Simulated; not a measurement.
Molecular dynamics of CsHSeO$_{4}$

Input:

```yaml
accuracy: low
crystal:
  lattice:
    - [8.319475, 0.0, 0.0]
    - [0.0, 8.859882, 0.0]
    - [-2.842695, 0.0, 7.609628]
  atoms:
    - { symbol: Cs, position: [0.28782437, 0.41310008, 0.28098514] }
    - { symbol: Cs, position: [0.69040554, 0.89481463, 0.1713763] }
    - { symbol: Cs, position: [0.72482109, 0.6316175, 0.73351073] }
    - { symbol: Cs, position: [0.34584963, 0.11172521, 0.80390422] }
    - { symbol: H, position: [0.15673039, 0.6775577, 0.09639147] }
    - { symbol: H, position: [0.79471848, 0.15017259, 0.39325924] }
    - { symbol: H, position: [0.89594812, 0.257867, 0.90072022] }
    - { symbol: H, position: [0.1232955, 0.84168273, 0.61252804] }
    - { symbol: Se, position: [0.30090448, 0.85741901, 0.3369097] }
    - { symbol: Se, position: [0.68650727, 0.34830883, 0.16871168] }
    - { symbol: Se, position: [0.73384101, 0.11030895, 0.70576096] }
    - { symbol: Se, position: [0.24201388, 0.64214521, 0.80550969] }
    - { symbol: O, position: [0.11775088, 0.7224738, 0.19123787] }
    - { symbol: O, position: [0.82671161, 0.19454471, 0.28953397] }
    - { symbol: O, position: [0.91998962, 0.19337408, 0.81636275] }
    - { symbol: O, position: [0.07735833, 0.80538222, 0.69660176] }
    - { symbol: O, position: [0.13167873, 0.55771608, 0.91222833] }
    - { symbol: O, position: [0.76812106, 0.02621592, 0.53400946] }
    - { symbol: O, position: [0.77543531, 0.36842875, 0.02435373] }
    - { symbol: O, position: [0.20508631, 0.94416467, 0.46098503] }
    - { symbol: O, position: [0.27065876, 0.53938526, 0.65140484] }
    - { symbol: O, position: [0.70864576, 0.98223049, 0.83588538] }
    - { symbol: O, position: [0.68834743, 0.4975358, 0.28258772] }
    - { symbol: O, position: [0.35832577, -0.01725409, 0.22526516] }
    - { symbol: O, position: [0.4160111, 0.73502346, 0.92728515] }
    - { symbol: O, position: [0.58433933, 0.23688985, 0.6364718] }
    - { symbol: O, position: [0.49639041, 0.27480867, 0.10094719] }
    - { symbol: O, position: [0.43208891, 0.72427443, 0.41620688] }
basis:
  ecutwfc: 420.0
kpoints:
  mp_grid: { grid: [1, 1, 1] }
hamiltonian:
  xc: pbe
scf:
  occupations: { method: fermi_dirac, width: 0.05 }
  lower_state_search: "off"
md:
  timestep: 0.5
  n_steps: 280
  ensemble: nvt_langevin
  temperature: 1560.0
  initial_velocities: maxwell_boltzmann
  seed: 649057
  friction: 0.05
```

Command:

```bash
$ dft run input.yaml --threads 1 --pin off --max-ram 3072MiB --backend cpu --events-out ev --progress --plain --runs-dir out
```

It goes on from the last frame of an earlier run, with new velocities.

Output, in part (step lines):

```
md step     0: t =     0.00 fs  T =  1504.3 K  F+E_penalty+E_count = -53690.91680508 eV  E_kin = 5.444431 eV  (10 SCF iters)
md step     1: t =     0.50 fs  T =  1607.6 K  F+E_penalty+E_count = -53690.97775041 eV  E_kin = 5.818391 eV  (9 SCF iters)
md step     2: t =     1.00 fs  T =  1478.8 K  F+E_penalty+E_count = -53690.99858823 eV  E_kin = 5.352041 eV  (9 SCF iters)
md step     3: t =     1.50 fs  T =  1349.2 K  F+E_penalty+E_count = -53690.97257015 eV  E_kin = 4.883199 eV  (9 SCF iters)
md step     4: t =     2.00 fs  T =  1336.4 K  F+E_penalty+E_count = -53690.91378517 eV  E_kin = 4.836848 eV  (9 SCF iters)
md step     5: t =     2.50 fs  T =  1272.4 K  F+E_penalty+E_count = -53690.84774746 eV  E_kin = 4.605213 eV  (7 SCF iters)
md step     6: t =     3.00 fs  T =  1211.4 K  F+E_penalty+E_count = -53690.79051819 eV  E_kin = 4.384302 eV  (7 SCF iters)
md step     7: t =     3.50 fs  T =  1194.2 K  F+E_penalty+E_count = -53690.76714939 eV  E_kin = 4.322304 eV  (8 SCF iters)
[... lines left out ...]
md step   280: t =   140.00 fs  T =  1544.7 K  F+E_penalty+E_count = -53685.78141659 eV  E_kin = 5.590760 eV  (10 SCF iters)
```

The steps, from the saved trajectory:

```
time (fs)  T (K)  potential energy less start (eV)
      0.0   1504                             0.000
      4.5   1276                             0.156
      9.0   1087                             0.949
     13.5   1494                             1.109
     18.0   1410                             1.347
     22.5   1252                             2.518
     27.0   1037                             3.214
     31.5   1140                             3.491
     36.0   1432                             3.146
     40.5   1656                             2.027
     45.0   2018                             1.696
     49.5   1787                             2.312
     54.0   1408                             2.274
     58.5   1773                             1.688
     63.0   1680                             1.695
     67.5   1687                             0.769
     72.0   1447                             1.169
     76.5   1551                             1.186
     81.0   1275                             1.802
     85.5   1356                             2.581
     90.0   1149                             2.648
     94.5   1324                             2.177
     99.0   1441                             2.129
    103.5   1496                             2.524
    108.0   1874                             1.891
    112.5   1521                             3.131
    117.0   1529                             3.200
    121.5   1775                             3.001
    126.0   1706                             3.268
    130.5   1536                             3.995
    135.0   1466                             4.647
    139.5   1434                             5.208
```

All steps were run. A run of 0.14 ps of so small a system gives no equilibrium averages. Limits of this set-up: coarse k mesh, low accuracy level.

Mean squared displacements from the first frame to the last, about the centre of mass: Cs 0.09 Å², H 0.56 Å², Se 0.19 Å², O 0.51 Å².

Last frame:

```xyz
28
Lattice="8.3195 0.0000 0.0000 0.0000 8.8599 0.0000 -2.8427 0.0000 7.6096" Properties=species:S:1:pos:R:3
Cs 1.526 3.310 2.527
Cs 5.339 7.875 1.618
Cs 3.758 5.672 5.638
Cs 0.405 0.849 6.075
H 1.196 6.715 0.518
H 5.310 1.989 2.691
H 5.634 2.459 6.876
H -0.744 7.297 4.209
Se 1.569 7.405 2.688
Se 5.623 3.635 1.137
Se 3.838 0.794 5.530
Se -0.320 5.662 5.941
O 0.798 6.375 1.330
O 5.952 2.610 2.591
O 5.574 1.481 6.191
O -1.413 7.030 4.861
O -1.780 4.871 6.128
O 4.749 0.004 4.192
O 7.169 3.758 0.607
O 0.584 8.562 3.267
O 0.841 4.821 5.233
O 3.035 8.261 6.222
O 4.995 5.109 1.646
O 2.762 -0.745 1.639
O 0.158 6.932 6.925
O 2.846 2.069 5.897
O 4.175 2.762 0.627
O 1.903 6.073 3.479
```

The run took 21 min on 1 thread of Arm Neoverse V2, on a shared host, peak memory 0.66 GiB.
